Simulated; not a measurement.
**BGaH4O: a spread of methods and bases**

How do the results and run time of BGaH4O respond when the settings are drawn wide?

Method: the settings change from run to run; program: unnamed code, Gaussian basis.

### Step 1. The geometry

An earlier PBE0-D4 in a triple-zeta def2 set relaxation fixed the geometry.

SMILES `O[BH][GaH2]`, 7 atoms, charge 0, spin multiplicity 1.

Atoms are counted from 1 here; the program's logs count them from 0.

Bond lengths: O1–B2 1.354 Å, O1–H4 0.962 Å, B2–Ga3 2.100 Å, B2–H5 1.210 Å, Ga3–H6 1.579 Å, Ga3–H7 1.579 Å. Angles: B2–O1–H4 113.8°, O1–B2–Ga3 119.2°, O1–B2–H5 118.2°, Ga3–B2–H5 122.6°, B2–Ga3–H6 122.5°, B2–Ga3–H7 122.5°, H6–Ga3–H7 114.9°.

Coordinates:

```xyz
7
BGaH4O
O    -1.53077   -0.58163   -0.50868
B    -0.29520   -0.05406   -0.68061
Ga    0.91944    0.27993    1.00020
H    -2.01914   -0.70138   -1.32902
H     0.06386    0.20668   -1.80585
H     0.92565    1.65044    1.78347
H     1.93616   -0.79998    1.54050
```

### Step 2. CCSDT/6-31G

Options: correlated electrons set to outside_noble_gas, 1 DIIS vectors.

Contents of in.yaml:

```yaml
crystal:
  periodic: [false, false, false]
  atoms:
    - {symbol: O, position_ang: [-1.530769, -0.581629, -0.508676]}
    - {symbol: B, position_ang: [-0.295197, -0.054064, -0.680610]}
    - {symbol: Ga, position_ang: [0.919435, 0.279928, 1.000197]}
    - {symbol: H, position_ang: [-2.019142, -0.701379, -1.329022]}
    - {symbol: H, position_ang: [0.063863, 0.206682, -1.805854]}
    - {symbol: H, position_ang: [0.925652, 1.650444, 1.783467]}
    - {symbol: H, position_ang: [1.936158, -0.799981, 1.540498]}
basis:
  gaussian: {orbitals: 6-31G}
hamiltonian: {xc: {name: HF}}
correlation: {method: ccsdt, electrons: outside_noble_gas, diis_vectors: 1}
```

The run is started by

```sh
$ dft run in.yaml --threads 2 --pin off --events-out ev --progress --plain --max-ram 4352MiB
```

The program printed:

```text
Functional definition: HF
  name "HF"
  cite "Fock, Z. Phys. 61, 126 (1930) doi:10.1007/BF01340294"
  parent pbe
  exchange = exact_x
  correlation = 0
1055 factors; integrals over basis functions are off by at most 2.2e-7 eV
mean field evaluation 1: about -55094.2795 eV, gradient 2.8e1 eV
mean field evaluation 2: about -55094.3166 eV, gradient 2.8e1 eV
mean field evaluation 4: about -55096.2542 eV, gradient 2.5e0 eV
mean field evaluation 8: about -55096.2827 eV, gradient 6.1e-4 eV
mean field evaluation 16: about -55096.2054 eV, gradient 2.5e0 eV
mean field -55096.28274410 eV, -2024.7510452439 hartree, gradient 2.0e-6 eV, S^2 0.000000; 0 other end points of the search recorded, 0 dependent functions left out
16 core orbitals not correlated, not the lowest: weight in the atoms' cores, before any rotation towards them, 0.995 or more for the frozen orbitals, at most 0.002 for the correlated occupied ones
reference -55096.28274410 eV, -2024.7510452439 hartree; 8, 8 occupied and 31, 31 virtual orbitals, 1055 factors
second order -5.79586777 eV of doubles, -0.00000000 eV of singles
cycle   1  -6.13126534 eV  change   -3.4e-1 eV  update   9.2e-2
cycle   2  -6.47524597 eV  change   -3.4e-1 eV  update   4.0e-2
cycle   3  -6.54165725 eV  change   -6.6e-2 eV  update   2.4e-2
cycle   4  -6.62288056 eV  change   -8.1e-2 eV  update   1.2e-2
cycle   5  -6.63680036 eV  change   -1.4e-2 eV  update   7.4e-3
cycle   6  -6.65190205 eV  change   -1.5e-2 eV  update   3.9e-3
cycle   7  -6.65389374 eV  change   -2.0e-3 eV  update   2.6e-3
cycle   8  -6.65949528 eV  change   -5.6e-3 eV  update   1.5e-3
cycle   9  -6.66037350 eV  change   -8.8e-4 eV  update   9.8e-4
cycle  10  -6.66166790 eV  change   -1.3e-3 eV  update   5.7e-4
cycle  11  -6.66183069 eV  change   -1.6e-4 eV  update   3.7e-4
cycle  12  -6.66231215 eV  change   -4.8e-4 eV  update   2.1e-4
cycle  13  -6.66241825 eV  change   -1.1e-4 eV  update   1.4e-4
cycle  14  -6.66250964 eV  change   -9.1e-5 eV  update   1.1e-4
cycle  15  -6.66255636 eV  change   -4.7e-5 eV  update   6.3e-5
cycle  16  -6.66260673 eV  change   -5.0e-5 eV  update   3.9e-5
cycle  17  -6.66262938 eV  change   -2.3e-5 eV  update   2.8e-5
cycle  18  -6.66263612 eV  change   -6.7e-6 eV  update   2.3e-5
cycle  19  -6.66264457 eV  change   -8.5e-6 eV  update   1.3e-5
cycle  20  -6.66265312 eV  change   -8.5e-6 eV  update   8.9e-6
cycle  21  -6.66265601 eV  change   -2.9e-6 eV  update   6.7e-6
cycle  22  -6.66265735 eV  change   -1.3e-6 eV  update   5.3e-6
cycle  23  -6.66265879 eV  change   -1.4e-6 eV  update   3.1e-6
cycle  24  -6.66266026 eV  change   -1.5e-6 eV  update   2.2e-6
cycle  25  -6.66266059 eV  change   -3.3e-7 eV  update   1.7e-6
Total energy: -55102.94540469 eV, -2024.9958935046 hartree
```

Run time: 59 s. Hardware: 2 threads of Intel Xeon at 2.50GHz, shared host.

T1 0.016.

### Step 3. CAM-B3LYP/x2c-TZVPPall

This run has density fitting with def2-universal-jkfit, D3(BJ) with three-body dispersion.

Edit in.yaml of step 2 so:

```diff
@@ -11,4 +11,4 @@
 basis:
-  gaussian: {orbitals: 6-31G}
-hamiltonian: {xc: {name: HF}}
-correlation: {method: ccsdt, electrons: outside_noble_gas, diis_vectors: 1}
+  gaussian: {orbitals: x2c-TZVPPall, fitting: {mean_field: def2-universal-jkfit}}
+hamiltonian: {xc: {name: CAM-B3LYP}, dispersion: d3bjatm}
+output: {forces: true}
```

Same command.

The program printed:

```text
Functional definition: CAM-B3LYP
  name "CAM-B3LYP"
  cite "Yanai, Tew & Handy, Chem. Phys. Lett. 393, 51 (2004) doi:10.1016/j.cplett.2004.06.011"
  cite "Iikura, Tsuneda, Yanai & Hirao, J. Chem. Phys. 115, 3540 (2001) doi:10.1063/1.1383587"
  cite "Becke, Phys. Rev. A 38, 3098 (1988) doi:10.1103/PhysRevA.38.3098"
  cite "Lee, Yang & Parr, Phys. Rev. B 37, 785 (1988) doi:10.1103/PhysRevB.37.785"
  cite "Vosko, Wilk & Nusair, Can. J. Phys. 58, 1200 (1980) doi:10.1139/p80-159"
  parameter alpha = 0.19
  parameter beta = 0.46
  parameter omega = 0.33/bohr
  parameter ac = 0.81
  # Exact exchange under (alpha + beta erf(omega r))/r, Becke's under what is left of 1/r.
  exchange = (1 - alpha - beta)*b88_x + beta*b88_x_sr(omega) + alpha*exact_x + beta*exact_x_lr(omega)
  correlation = (1 - ac)*vwn5_c + ac*lyp_c
490 factors; integrals over basis functions are off by at most 1.1e0 eV
490 factors; integrals over basis functions are off by at most 1.3e-5 eV
mean field evaluation 1: about -55685.3153 eV, gradient 5.2e1 eV
mean field evaluation 2: about -55681.9872 eV, gradient 7.1e1 eV
mean field evaluation 4: about -55689.4189 eV, gradient 2.4e0 eV
mean field evaluation 8: about -55689.4286 eV, gradient 1.9e-2 eV
mean field -55689.42857579 eV, -2046.5487525100 hartree, gradient 1.6e-5 eV, S^2 0.000000; 0 other end points of the search recorded, 0 dependent functions left out
the calculation of the forces begins
reference -55689.42870157 eV, -2046.5487571320 hartree; 24, 24 occupied and 142, 142 virtual orbitals, 490 factors
Total energy: -55689.50435169 eV, -2046.5515372227 hartree
Relativity: scalar
Atom 0 at    -1.530769    -0.581629    -0.508676 Å, force     0.081316     0.044485    -0.108220 eV/Å
Atom 1 at    -0.295197    -0.054064    -0.680610 Å, force     0.100543     0.036926     0.046754 eV/Å
Atom 2 at     0.919435     0.279928     1.000197 Å, force     0.041874     0.013731     0.035676 eV/Å
Atom 3 at    -2.019142    -0.701379    -1.329022 Å, force     0.005189    -0.005263     0.073708 eV/Å
Atom 4 at     0.063863     0.206682    -1.805854 Å, force    -0.059111    -0.040421     0.159085 eV/Å
Atom 5 at     0.925652     1.650444     1.783467 Å, force    -0.000489    -0.229454    -0.123718 eV/Å
Atom 6 at     1.936158    -0.799981     1.540498 Å, force    -0.169323     0.179997    -0.083284 eV/Å
Dipole moment:    -0.251810    -0.062324    -0.417796 e Å
```

Wall time 11 s (2 threads of Intel Xeon at 2.50GHz, shared host).

Largest force 0.261 eV/Å, dipole 2.36 D.

### Step 4. PBEsol/ANO-RCC-VTZP

Set apart from the defaults: D4 dispersion.

Edit in.yaml of step 3 so:

```diff
@@ -11,4 +11,3 @@
 basis:
-  gaussian: {orbitals: x2c-TZVPPall, fitting: {mean_field: def2-universal-jkfit}}
-hamiltonian: {xc: {name: CAM-B3LYP}, dispersion: d3bjatm}
-output: {forces: true}
+  gaussian: {orbitals: ANO-RCC-VTZP}
+hamiltonian: {xc: {name: PBEsol}, dispersion: d4}
```

The command is unchanged.

The program printed:

```text
Functional definition: PBEsol
  name "PBEsol"
  cite "Perdew et al., Phys. Rev. Lett. 100, 136406 (2008) doi:10.1103/PhysRevLett.100.136406"
  cite "Perdew, Burke & Ernzerhof, Phys. Rev. Lett. 77, 3865 (1996) doi:10.1103/PhysRevLett.77.3865"
  parent pbesol
  exchange = pbesol_x
  correlation = pbesol_c
1164 factors; their error is unknown
mean field evaluation 1: about -55618.8084 eV, gradient 6.4e1 eV
mean field evaluation 2: about -55575.7152 eV, gradient 1.6e2 eV
mean field evaluation 4: about -55624.6052 eV, gradient 1.8e1 eV
mean field evaluation 8: about -55625.0343 eV, gradient 8.2e-2 eV
mean field evaluation 16: about -55625.0179 eV, gradient 2.5e-5 eV
mean field -55625.01786451 eV, -2044.1817025293 hartree, gradient 2.5e-5 eV, S^2 0.000000; 0 other end points of the search recorded, 0 dependent functions left out
reference -55625.01793776 eV, -2044.1817052212 hartree; 24, 24 occupied and 135, 135 virtual orbitals, 1164 factors
Total energy: -55625.05049594 eV, -2044.1829017125 hartree
Relativity: scalar
```

Wall time 8.5 s (2 threads of Intel Xeon at 2.50GHz, shared host).

### Step 5. B2GP-PLYP/def2-SVPD

Set apart from the defaults: multiplicity 3.

Edit in.yaml of step 4 so:

```diff
@@ -11,3 +11,5 @@
 basis:
-  gaussian: {orbitals: ANO-RCC-VTZP}
-hamiltonian: {xc: {name: PBEsol}, dispersion: d4}
+  gaussian: {orbitals: def2-SVPD}
+magnetization: {spin_polarized: true, initial_magnetization: 2}
+hamiltonian: {xc: {name: B2GP-PLYP}}
+output: {forces: true}
```

Launched as before.

The program printed:

```text
Functional definition: B2GP-PLYP
  name "B2GP-PLYP"
  cite "Karton, Tarnopolsky, Lamère, Schatz & Martin, J. Phys. Chem. A 112, 12868 (2008) doi:10.1021/jp801805p"
  cite "Becke, Phys. Rev. A 38, 3098 (1988) doi:10.1103/PhysRevA.38.3098"
  cite "Lee, Yang & Parr, Phys. Rev. B 37, 785 (1988) doi:10.1103/PhysRevB.37.785"
  parameter a = 0.65
  parameter c = 0.36
  exchange = (1 - a)*b88_x + a*exact_x
  correlation = (1 - c)*lyp_c + c*(mp2_os + mp2_ss)
1101 factors; integrals over basis functions are off by at most 1.1e-3 eV
mean field evaluation 1: about -55127.8390 eV, gradient 2.8e1 eV
mean field evaluation 2: about -55127.8532 eV, gradient 2.8e1 eV
mean field evaluation 4: about -55131.0541 eV, gradient 2.6e0 eV
mean field evaluation 8: about -55131.1144 eV, gradient 2.3e-1 eV
mean field evaluation 16: about -55131.1163 eV, gradient 1.9e-3 eV
mean field evaluation 32: about -55131.1163 eV, gradient 5.8e-5 eV
mean field evaluation 64: about -55131.2029 eV, gradient 1.1e-1 eV
mean field -55131.20619024 eV, -2026.0344582176 hartree, gradient 1.9e-6 eV, S^2 2.006161; 6 other end points of the search recorded, 0 dependent functions left out
11 core orbitals not correlated: weight in the atoms' cores, before any rotation towards them, 1.000 or more for the frozen orbitals, at most 0.000 for the correlated occupied ones
reference -55131.20631821 eV, -2026.0344629205 hartree; 14, 12 occupied and 88, 90 virtual orbitals, 1101 factors
second order -15.93207554 eV of doubles, -0.00000000 eV of singles
the calculation of the forces begins
Total energy: -55136.94186541 eV, -2026.2452403922 hartree
Atom 0 at    -1.530769    -0.581629    -0.508676 Å, force     1.634510     0.622443     0.455069 eV/Å
Atom 1 at    -0.295197    -0.054064    -0.680610 Å, force    -2.627349    -0.954916    -1.268915 eV/Å
Atom 2 at     0.919435     0.279928     1.000197 Å, force     1.630813     0.453430     2.189085 eV/Å
Atom 3 at    -2.019142    -0.701379    -1.329022 Å, force    -0.250368    -0.075843    -0.293969 eV/Å
Atom 4 at     0.063863     0.206682    -1.805854 Å, force     0.534212     0.204544     0.230953 eV/Å
Atom 5 at     0.925652     1.650444     1.783467 Å, force    -0.549626     0.103199    -0.637301 eV/Å
Atom 6 at     1.936158    -0.799981     1.540498 Å, force    -0.372192    -0.352857    -0.674922 eV/Å
Dipole moment:    -0.534356    -0.138877    -0.819258 e Å
```

It took 83 s on 2 threads of Intel Xeon at 2.50GHz, shared host; peak memory 0.44 GiB.

Largest force 3.070 eV/Å, dipole 4.75 D, ⟨S²⟩ 2.006.

[end of part 1 of 2]
